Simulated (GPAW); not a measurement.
**CdF2 in GPAW: the effect of target pressure**

The system is CdF2.

```
CELL_PARAMETERS angstrom
0.00000 2.69400 2.69400
2.69400 0.00000 2.69400
2.69400 2.69400 0.00000
ATOMIC_POSITIONS crystal
Cd 0.00000 0.00000 0.00000
F 0.75000 0.75000 0.75000
F 0.25000 0.25000 0.25000
```

Alike in all runs:

```yaml
Program: GPAW 26.7.0
Task: relaxation of cell and atoms
Functional: PBEsol
Potentials_or_basis: PAW data sets generated in the run's folder for this functional
Cutoff: 800 eV
Basis: pw
k_mesh: 9 × 9 × 9
Occupations: fermi-dirac, width 0.05 eV
Spin: no spin polarisation
```

Each run relaxes the cell or the atoms first.

```tsv
target pressure	target pressure	relaxed volume (Å³/atom)	gap on the mesh (eV)
0 GPa	-	12.78	3.00
2 GPa	2 GPa	12.56	3.06
5 GPa	5 GPa	12.30	3.13
10 GPa	10 GPa	11.90	3.24
20 GPa	20 GPa	11.26	3.43
30 GPa	30 GPa	?	?
```

Question: What does the run with target pressure 30 GPa give?

Answer: Relaxed volume 10.78 Å³/atom; gap on the mesh 3.58 eV.

Worked out: In Murnaghan's law V^(-B') rises as a straight line in P. The other rows fit best with B' = 3.8, V0 = 12.77 Å³/atom and B0 = 124 GPa, which gives 10.75 Å³/atom at 30 GPa, against the run's 10.78. A parabola through the other rows of the gap on the mesh, of slope 0.011 eV per GPa there, extrapolates to 3.57 eV, against the run's 3.58.

Caveats: the real-space grid changes only in steps as the cell moves; an odd mesh through Γ misses points on the zone boundary, where band edges often lie; the volume moved by over 15 % at a fixed basis, so the end points are rough (some runs).

Timing: 6 timed runs behind this (PBEsol cell relaxation; inputs of 3 atoms) took 72 s to 2.1 min of wall time each (median 97 s), on one thread of Arm Neoverse V2. The hosts were shared, so the times are rough.
